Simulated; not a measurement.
# InSb3: single points about a listed cell

Aim: see how energy, forces, stress and gap of InSb3 answer to moves of single atoms, swapped elements, distortions that keep the symmetry, other functionals. Nothing is relaxed unless a step says so.

Method: DFT PBE, scalar-relativistic, plane waves, PAW.

**1. The structure to begin with**

It takes space group Fm-3m (No. 225, cubic). The conventional cell has a = 7.589 Å, b = 7.589 Å, c = 7.589 Å, α = 90.00°, β = 90.00°, γ = 90.00°. In (site symmetry m-3m) is surrounded by 8 Sb at 3.29 Å. Sb (site symmetry -43m) has 4 In at 3.29 Å and 4 Sb at 3.29 Å as nearest neighbours. Sb (site symmetry m-3m) has 8 Sb at 3.29 Å as nearest neighbours.

As a file:

```xyz
4
Lattice="0.0000 3.7946 3.7946 3.7946 0.0000 3.7946 3.7946 3.7946 0.0000" Properties=species:S:1:pos:R:3 pbc="T T T"
In    0.0000    0.0000    0.0000
Sb    1.8973    1.8973    1.8973
Sb    5.6918    5.6918    5.6918
Sb    3.7946    3.7946    3.7946
```

The structure comes from the Materials Project (structure only).

**2. A distortion that keeps the symmetry**

The change: strain xx, yy, zz, yz, xz, xy = -1.6, -1.6, -1.6, +0.0, +0.0, +0.0 %.

input.yaml reads:

```yaml
crystal:
  lattice:
    - [0.0, 3.7332729368, 3.7332729368]
    - [3.7332729368, 0.0, 3.7332729368]
    - [3.7332729368, 3.7332729368, 0.0]
  atoms:
    - { symbol: In, position: [0.0, 0.0, 0.0] }
    - { symbol: Sb, position: [0.25, 0.25, 0.25] }
    - { symbol: Sb, position: [0.75, 0.75, 0.75] }
    - { symbol: Sb, position: [0.5, 0.5, 0.5] }
basis:
  ecutwfc: 420
kpoints:
  mp_grid: { grid: [10, 10, 10] }
hamiltonian:
  xc: pbe
scf:
  occupations: { method: gaussian, width: 0.1 }
output:
  forces: true
  stress: true
  eigenvalues: true
```

The log of the run, shortened:

```text
Warning: RAYON_NUM_THREADS=1 ignored (pool sized by the plan → 1); use --threads N
[...]
Pseudopotentials: kind: paw
Pseudopotential: In, paw, valence charge 13, recommended cutoff 420 eV (normal), In.paw
Pseudopotential: Sb, paw, valence charge 15, recommended cutoff 420 eV (normal), Sb.paw
Functional definition: PBE
[...]
Crystal: 4 atoms, lattice volume = 104.064 Å³
Basis set: ecut = 420 eV, 2085 PW (Γ), exchange–correlation on 72×72×72 points (8 copies of the dense FFT grid, shifted against one another)
Bands: 35, of which v1, the nominal top of the filled ones, is band 29 counted from 1 (28 counted from 0)
Symmetry: 48 space group operations
Space group: Fm-3m (ITA 225), of the structure as read, at distance tolerance 4.7e-5 Å
k-points: 47 of 1000
[...]
SCF iter   1: F=—  HF=-25050.594462 eV  |F-HF|=—  |Δ(HF+E_count)|=         —  Δρ=1.12e-3  dr2=7.51e-4  ethr=1.77e-3  ⟨swp⟩=9.8  Hψ=7536  notcnv=0
[...]
SCF iter   6: F=-25050.591575 eV  HF=-25050.591575 eV  |F-HF|=9.23e-9  |Δ(HF+E_count)|=   2.45e-7  Δρ=5.28e-6  dr2=2.05e-8  ethr=1.72e-10  ⟨swp⟩=6.4  Hψ=7442  notcnv=0
[...]
SCF converged after 6 iterations
Free energy (F): -25050.591575 eV
[...]
E sigma→0 (E₀):  -25050.587424 eV
Entropy (-TS):   -0.008303 eV (-2.076 meV/atom)
Fermi energy:    11.703303 eV
[...]
--- Forces (eV/Å), atoms counted from 1 ---
  atom   1  In    -0.00000000     0.00000000     0.00000000
  atom   2  Sb    -0.00000000    -0.00000000     0.00000000
  atom   3  Sb    -0.00000000    -0.00000000     0.00000000
  atom   4  Sb     0.00000000    -0.00000000    -0.00000000
[...]
--- Stress (GPa, compression-positive) ---
        2.729249       0.000000       0.000000
       -0.000000       2.729249       0.000000
        0.000000       0.000000       2.729249
  P = ⅓ Tr σ = 2.7292 GPa (27.292 kbar)
--- Band table (eV; the first three rows and the last of 47) ---
[...]
```

Run time: 18 s. Hardware: 1 thread of an Arm CPU, shared host; peak memory 0.43 GiB.

**3. Another functional, on a distorted cell: LDA**

What differs from the listed cell: strain xx, yy, zz, yz, xz, xy = +4.0, +4.0, +4.0, +0.0, +0.0, +0.0 %.

input.yaml: that of step 2 with these lines changed.

```diff
@@ -2,5 +2,5 @@
   lattice:
-    - [0.0, 3.7332729368, 3.7332729368]
-    - [3.7332729368, 0.0, 3.7332729368]
-    - [3.7332729368, 3.7332729368, 0.0]
+    - [0.0, 3.9447434869, 3.9447434869]
+    - [3.9447434869, 0.0, 3.9447434869]
+    - [3.9447434869, 3.9447434869, 0.0]
   atoms:
@@ -15,3 +15,3 @@
 hamiltonian:
-  xc: pbe
+  xc: lda
 scf:
```

The log of the run, shortened:

```text
Warning: RAYON_NUM_THREADS=1 ignored (pool sized by the plan → 1); use --threads N
[...]
[... 3 set-up lines as earlier in the session ...]
Functional definition: SPW92
[...]
Crystal: 4 atoms, lattice volume = 122.768 Å³
Basis set: ecut = 420 eV, 2421 PW (Γ)
Bands: 35, of which v1, the nominal top of the filled ones, is band 29 counted from 1 (28 counted from 0)
[... 1 set-up line as earlier in the session ...]
Space group: Fm-3m (ITA 225), of the structure as read, at distance tolerance 5.0e-5 Å
k-points: 47 of 1000
[...]
SCF iter   1: F=—  HF=-24463.421858 eV  |F-HF|=—  |Δ(HF+E_count)|=         —  Δρ=6.19e-3  dr2=2.35e-2  ethr=1.77e-3  ⟨swp⟩=9.7  Hψ=7313  notcnv=0
[...]
SCF iter   7: F=-24463.407453 eV  HF=-24463.407453 eV  |F-HF|=3.94e-8  |Δ(HF+E_count)|=   1.62e-7  Δρ=6.63e-6  dr2=3.77e-8  ethr=1.72e-10  ⟨swp⟩=8.8  Hψ=8216  notcnv=0
[...]
SCF converged after 7 iterations
Free energy (F): -24463.407453 eV
[...]
E sigma→0 (E₀):  -24463.401793 eV
Entropy (-TS):   -0.011321 eV (-2.830 meV/atom)
Fermi energy:    8.923008 eV
[...]
--- Forces (eV/Å), atoms counted from 1 ---
  atom   1  In    -0.00000000     0.00000000    -0.00000000
  atom   2  Sb     0.00000000     0.00000000    -0.00000000
  atom   3  Sb     0.00000000     0.00000000    -0.00000000
  atom   4  Sb     0.00000000    -0.00000000    -0.00000000
[...]
--- Stress (GPa, compression-positive) ---
       -7.979746       0.000000      -0.000000
        0.000000      -7.979746      -0.000000
        0.000000       0.000000      -7.979746
  P = ⅓ Tr σ = -7.9797 GPa (-79.797 kbar)
--- Band table (eV; the first three rows and the last of 47) ---
[...]
```

It took 20 s on 1 thread of an Arm CPU, shared host; peak memory 0.44 GiB.

**4. Strain and moves within the space group**

The change: strain xx, yy, zz, yz, xz, xy = +3.9, +3.9, +3.9, +0.0, +0.0, +0.0 %.

input.yaml: that of step 3 with these lines changed.

```diff
@@ -2,5 +2,5 @@
   lattice:
-    - [0.0, 3.9447434869, 3.9447434869]
-    - [3.9447434869, 0.0, 3.9447434869]
-    - [3.9447434869, 3.9447434869, 0.0]
+    - [0.0, 3.9427323728, 3.9427323728]
+    - [3.9427323728, 0.0, 3.9427323728]
+    - [3.9427323728, 3.9427323728, 0.0]
   atoms:
@@ -15,3 +15,3 @@
 hamiltonian:
-  xc: lda
+  xc: pbe
 scf:
```

The log of the run, shortened:

```text
Warning: RAYON_NUM_THREADS=1 ignored (pool sized by the plan → 1); use --threads N
[...]
[... 4 set-up lines as earlier in the session ...]
[...]
Crystal: 4 atoms, lattice volume = 122.581 Å³
Basis set: ecut = 420 eV, 2421 PW (Γ), exchange–correlation on 80×80×80 points (8 copies of the dense FFT grid, shifted against one another)
Bands: 35, of which v1, the nominal top of the filled ones, is band 29 counted from 1 (28 counted from 0)
[... 2 set-up lines as earlier in the session ...]
k-points: 47 of 1000
[...]
SCF iter   1: F=—  HF=-25050.415788 eV  |F-HF|=—  |Δ(HF+E_count)|=         —  Δρ=1.04e-3  dr2=2.47e-3  ethr=1.77e-3  ⟨swp⟩=9.9  Hψ=7366  notcnv=0
[...]
SCF iter   7: F=-25050.412144 eV  HF=-25050.412144 eV  |F-HF|=3.91e-9  |Δ(HF+E_count)|=   8.43e-8  Δρ=2.41e-6  dr2=4.69e-9  ethr=1.72e-10  ⟨swp⟩=7.8  Hψ=6399  notcnv=0
[...]
SCF converged after 7 iterations
Free energy (F): -25050.412144 eV
[...]
E sigma→0 (E₀):  -25050.406215 eV
Entropy (-TS):   -0.011857 eV (-2.964 meV/atom)
Fermi energy:    9.289648 eV
[...]
--- Forces (eV/Å), atoms counted from 1 ---
  atom   1  In    -0.00000000    -0.00000000    -0.00000000
  atom   2  Sb    -0.00000000     0.00000000    -0.00000000
  atom   3  Sb     0.00000000     0.00000000     0.00000000
  atom   4  Sb     0.00000000    -0.00000000    -0.00000000
[...]
--- Stress (GPa, compression-positive) ---
       -4.615781      -0.000000       0.000000
       -0.000000      -4.615781      -0.000000
       -0.000000       0.000000      -4.615781
  P = ⅓ Tr σ = -4.6158 GPa (-46.158 kbar)
--- Band table (eV; the first three rows and the last of 47) ---
[...]
```

Run time: 17 s. Hardware: 1 thread of an Arm CPU, shared host; peak memory 0.46 GiB.

**5. Another functional, on a distorted cell: r2SCAN**

What differs from the listed cell: strain xx, yy, zz, yz, xz, xy = +3.4, +3.4, +3.4, +0.0, +0.0, +0.0 %.

input.yaml: that of step 4 with these lines changed.

```diff
@@ -2,5 +2,5 @@
   lattice:
-    - [0.0, 3.9427323728, 3.9427323728]
-    - [3.9427323728, 0.0, 3.9427323728]
-    - [3.9427323728, 3.9427323728, 0.0]
+    - [0.0, 3.9222417758, 3.9222417758]
+    - [3.9222417758, 0.0, 3.9222417758]
+    - [3.9222417758, 3.9222417758, 0.0]
   atoms:
@@ -11,3 +11,3 @@
 basis:
-  ecutwfc: 420
+  ecutwfc: 500
 kpoints:
@@ -15,3 +15,3 @@
 hamiltonian:
-  xc: pbe
+  xc: r2scan
 scf:
```

The log of the run, shortened:

```text
Warning: RAYON_NUM_THREADS=1 ignored (pool sized by the plan → 1); use --threads N
[...]
[... 1 set-up line as earlier in the session ...]
Pseudopotential: In, paw, valence charge 13, recommended cutoff 500 eV (meta_gga), In.paw
Pseudopotential: Sb, paw, valence charge 15, recommended cutoff 500 eV (meta_gga), Sb.paw
Functional definition: r2SCAN
[...]
Crystal: 4 atoms, lattice volume = 120.679 Å³
Basis set: ecut = 500 eV, 3119 PW (Γ), exchange–correlation on 180×180×180 points (64 copies of the dense FFT grid, shifted against one another)
Bands: 35, of which v1, the nominal top of the filled ones, is band 29 counted from 1 (28 counted from 0)
[... 1 set-up line as earlier in the session ...]
Space group: Fm-3m (ITA 225), of the structure as read, at distance tolerance 4.9e-5 Å
k-points: 47 of 1000
[...]
SCF iter   1: F=—  HF=-25107.929749 eV  |F-HF|=—  |Δ(HF+E_count)|=         —  Δρ=5.48e-3  dr2=2.07e-2  dr2_τ=1.15e-3  ethr=1.77e-3  ⟨swp⟩=10.2  Hψ=7798  notcnv=0
[...]
SCF iter   7: F=-25107.951415 eV  HF=-25107.951415 eV  |F-HF|=9.92e-9  |Δ(HF+E_count)|=   3.42e-8  Δρ=3.64e-6  dr2=1.53e-8  dr2_τ=2.98e-10  ethr=1.72e-10  ⟨swp⟩=9.4  Hψ=7146  notcnv=0
[...]
SCF converged after 7 iterations
Free energy (F): -25107.951415 eV
[...]
E sigma→0 (E₀):  -25107.944970 eV
Entropy (-TS):   -0.012891 eV (-3.223 meV/atom)
Fermi energy:    9.440437 eV
[...]
--- Forces (eV/Å), atoms counted from 1 ---
  atom   1  In    -0.00000000     0.00000000     0.00000000
  atom   2  Sb     0.00000000     0.00000000    -0.00000000
  atom   3  Sb    -0.00000000     0.00000000    -0.00000000
  atom   4  Sb     0.00000000    -0.00000000    -0.00000000
[...]
--- Stress (GPa, compression-positive) ---
       -4.908736      -0.000000       0.000000
       -0.000000      -4.908736       0.000000
        0.000000       0.000000      -4.908736
  P = ⅓ Tr σ = -4.9087 GPa (-49.087 kbar)
--- Band table (eV; the first three rows and the last of 47) ---
[...]
```

It took 41 s on 1 thread of an Arm CPU, shared host; peak memory 0.88 GiB.

**6. A single atom displaced**

What differs from the listed cell: atom 1 (In) moved by 0.05 Å.

input.yaml reads:

```yaml
crystal:
  lattice:
    - [0.0, 3.794555, 3.794555]
    - [3.794555, 0.0, 3.794555]
    - [3.794555, 3.794555, 0.0]
  atoms:
    - { symbol: In, position: [0.0083857, -0.0012017219, -0.0082328494] }
    - { symbol: Sb, position: [0.25, 0.25, 0.25] }
    - { symbol: Sb, position: [0.75, 0.75, 0.75] }
    - { symbol: Sb, position: [0.5, 0.5, 0.5] }
basis:
  ecutwfc: 420
kpoints:
  mp_grid: { grid: [8, 8, 8] }
hamiltonian:
  xc: pbe
scf:
  occupations: { method: gaussian, width: 0.1 }
output:
  forces: true
  stress: true
  eigenvalues: true
  populations: true
```

The log of the run, shortened:

```text
Warning: RAYON_NUM_THREADS=1 ignored (pool sized by the plan → 1); use --threads N
[...]
[... 4 set-up lines as earlier in the session ...]
[...]
Crystal: 4 atoms, lattice volume = 109.273 Å³
Basis set: ecut = 420 eV, 2109 PW (Γ), exchange–correlation on 72×72×72 points (8 copies of the dense FFT grid, shifted against one another)
Bands: 35, of which v1, the nominal top of the filled ones, is band 29 counted from 1 (28 counted from 0)
Symmetry: 1 space group operations
Space group: P1 (ITA 1), of the structure as read, at distance tolerance 4.8e-5 Å
k-points: 260 of 512 (time reversal used)
[...]
SCF converged after 7 iterations
Free energy (F): -25050.635697 eV
[...]
E sigma→0 (E₀):  -25050.630043 eV
Entropy (-TS):   -0.011309 eV (-2.827 meV/atom)
Fermi energy:    10.972854 eV
[...]
--- Forces (eV/Å), atoms counted from 1 ---
  atom   1  In     0.08152530    -0.00132369    -0.06213607
  atom   2  Sb    -0.02038323    -0.00398959     0.01552843
  atom   3  Sb    -0.02052435     0.00465690     0.01571323
  atom   4  Sb    -0.04061736     0.00065631     0.03089404
[...]
--- Stress (GPa, compression-positive) ---
       -0.334802      -0.000237      -0.011146
       -0.000237      -0.327758       0.000181
       -0.011146       0.000181      -0.331875
  P = ⅓ Tr σ = -0.3315 GPa (-3.315 kbar)
--- Band table (eV; the first three rows and the last of 260) ---
[...]
--- Löwdin populations: 4 sites ---
  site symbol       q [e]
     0     In     13.2906
     1     Sb     14.8643
     2     Sb     14.8643
     3     Sb     14.8116
  spilling = 0.002919 (of n_electrons = 58.000000)
```

Wall time 3.1 min (1 thread of an Arm CPU, shared host); peak memory 0.86 GiB.

Site by site:

```
atom  Löwdin electrons
 In1             13.29
 Sb2             14.86
 Sb3             14.86
 Sb4             14.81
```

The Löwdin counts miss 0.17 of the 58 electrons, which the atomic orbitals do not span, so they are no charges.

**7. Substitution of an element, cell strained: Sb → P, probe on a coarse mesh**

What differs from the listed cell: P takes all sites of Sb, and lengths are scaled by 0.897 as a first guess of the size; strain xx, yy, zz, yz, xz, xy = +4.6, +4.6, +4.6, +0.0, +0.0, +0.0 %.

input.yaml reads:

```yaml
crystal:
  lattice:
    - [0.0, 3.5596809922, 3.5596809922]
    - [3.5596809922, 0.0, 3.5596809922]
    - [3.5596809922, 3.5596809922, 0.0]
  atoms:
    - { symbol: In, position: [0.0, 0.0, 0.0] }
    - { symbol: P, position: [0.25, 0.25, 0.25] }
    - { symbol: P, position: [0.75, 0.75, 0.75] }
    - { symbol: P, position: [0.5, 0.5, 0.5] }
basis:
  ecutwfc: 420
kpoints:
  mp_grid: { grid: [4, 4, 4] }
hamiltonian:
  xc: pbe
scf:
  occupations: { method: gaussian, width: 0.1 }
output:
  forces: true
  stress: true
  eigenvalues: true
```

The log of the run, shortened:

```text
[...]
SCF converged after 6 iterations
Free energy (F): -7861.294257 eV
[...]
E sigma→0 (E₀):  -7861.279130 eV
Entropy (-TS):   -0.030254 eV (-7.564 meV/atom)
Fermi energy:    7.036407 eV
[...]
--- Forces (eV/Å), atoms counted from 1 ---
  atom   1  In    -0.00000000     0.00000000     0.00000000
  atom   2  P     -0.00000000    -0.00000000     0.00000000
  atom   3  P      0.00000000    -0.00000000     0.00000000
  atom   4  P      0.00000000    -0.00000000     0.00000000
[...]
--- Stress (GPa, compression-positive) ---
      -12.188974       0.000000       0.000000
       -0.000000     -12.188974      -0.000000
       -0.000000       0.000000     -12.188974
  P = ⅓ Tr σ = -12.1890 GPa (-121.890 kbar)
--- Band table (eV; the first three rows and the last of 8) ---
  k-point 0: bands = ["-7.3395", "-7.3395", "-7.3395", "-7.3063", "-7.3063", "-5.2216", "-1.2760", "-0.5084", "4.8820", "4.8820", "4.8820", "4.8995", "4.8995", "4.8995", "5.4456", "6.6987", "6.6987", "6.6987", "11.5082", "11.5082", "13.0618", "13.0618"]
[...]
```

Run time: 2.4 s. Hardware: 1 thread of an Arm CPU, shared host; peak memory 0.31 GiB.

**8. One element swapped, cell strained: Sb → P**

input.yaml: that of step 7 with these lines changed.

```diff
@@ -13,3 +13,3 @@
 kpoints:
-  mp_grid: { grid: [4, 4, 4] }
+  mp_grid: { grid: [10, 10, 10] }
 hamiltonian:
```

The log of the run, shortened:

```text
Warning: RAYON_NUM_THREADS=1 ignored (pool sized by the plan → 1); use --threads N
[...]
[... 2 set-up lines as earlier in the session ...]
Pseudopotential: P, paw, valence charge 5, recommended cutoff 420 eV (normal), P.paw
[... 1 set-up line as earlier in the session ...]
[...]
Crystal: 4 atoms, lattice volume = 90.212 Å³
Basis set: ecut = 420 eV, 1807 PW (Γ), exchange–correlation on 72×72×72 points (8 copies of the dense FFT grid, shifted against one another)
Bands: 18, of which v1, the nominal top of the filled ones, is band 14 counted from 1 (13 counted from 0)
[... 1 set-up line as earlier in the session ...]
Space group: Fm-3m (ITA 225), of the structure as read, at distance tolerance 4.5e-5 Å
k-points: 47 of 1000
[...]
SCF iter   1: F=—  HF=-7861.454297 eV  |F-HF|=—  |Δ(HF+E_count)|=         —  Δρ=1.56e-3  dr2=5.16e-3  ethr=1.77e-3  ⟨swp⟩=8.4  Hψ=10946  notcnv=0
[...]
SCF iter   6: F=-7861.451249 eV  HF=-7861.451249 eV  |F-HF|=3.09e-9  |Δ(HF+E_count)|=   2.90e-7  Δρ=4.47e-6  dr2=1.62e-8  ethr=3.57e-10  ⟨swp⟩=11.1  Hψ=5360  notcnv=0
[...]
SCF converged after 6 iterations
Free energy (F): -7861.451249 eV
[...]
E sigma→0 (E₀):  -7861.442996 eV
Entropy (-TS):   -0.016507 eV (-4.127 meV/atom)
Fermi energy:    7.075406 eV
[...]
--- Forces (eV/Å), atoms counted from 1 ---
  atom   1  In    -0.00000000     0.00000000     0.00000000
  atom   2  P      0.00000000    -0.00000000     0.00000000
  atom   3  P      0.00000000    -0.00000000     0.00000000
  atom   4  P      0.00000000     0.00000000    -0.00000000
[...]
--- Stress (GPa, compression-positive) ---
      -11.652335       0.000000       0.000000
        0.000000     -11.652335       0.000000
       -0.000000      -0.000000     -11.652335
  P = ⅓ Tr σ = -11.6523 GPa (-116.523 kbar)
--- Band table (eV; the first three rows and the last of 47) ---
[... band rows left out ...]
[...]
```

Run time: 11 s. Hardware: 1 thread of an Arm CPU, shared host; peak memory 0.38 GiB.

**9. Results**

```
step                                             case  energy (meV/atom)  pressure (GPa)  largest force (eV/Å)  gap on the mesh (eV)
                             listed cell, run earlier                  0            -0.1                  0.00                  0.00
   2             a distortion that keeps the symmetry               +9.7             2.7                  0.00                  0.00
   3     another functional, on a distorted cell: LDA                n/a            -8.0                  0.00                  0.00
   4          strain and moves within the space group              +55.0            -4.6                  0.00                  0.00
   5  another functional, on a distorted cell: r2SCAN                n/a            -4.9                  0.00                  0.00
   6                          a single atom displaced              -0.9*            -0.3                  0.10                  0.00
   8       one element swapped, cell strained: Sb → P                n/a           -11.7                  0.00                  0.00
```

Energies are counted from the listed cell, with the smearing taken to zero; a star marks another k mesh, which can shift energies by itself, so starred rows don't rank against the others. Other atoms or functionals have another zero of energy (n/a). A gap of 0.00 means none on the mesh at this level.

**Reading.** The listed cell carries -0.1 GPa and forces up to 0.00 eV/Å at this level, so it is close to this functional's equilibrium. The costliest is step 4, at 55 meV/atom. Among the distorted cells of the listed formula and level the largest force, 0.10 eV/Å, acts on In1 in step 6. The distorted cells of the listed formula and level show no gap on the mesh. Spin-orbit coupling is left out for Sb.
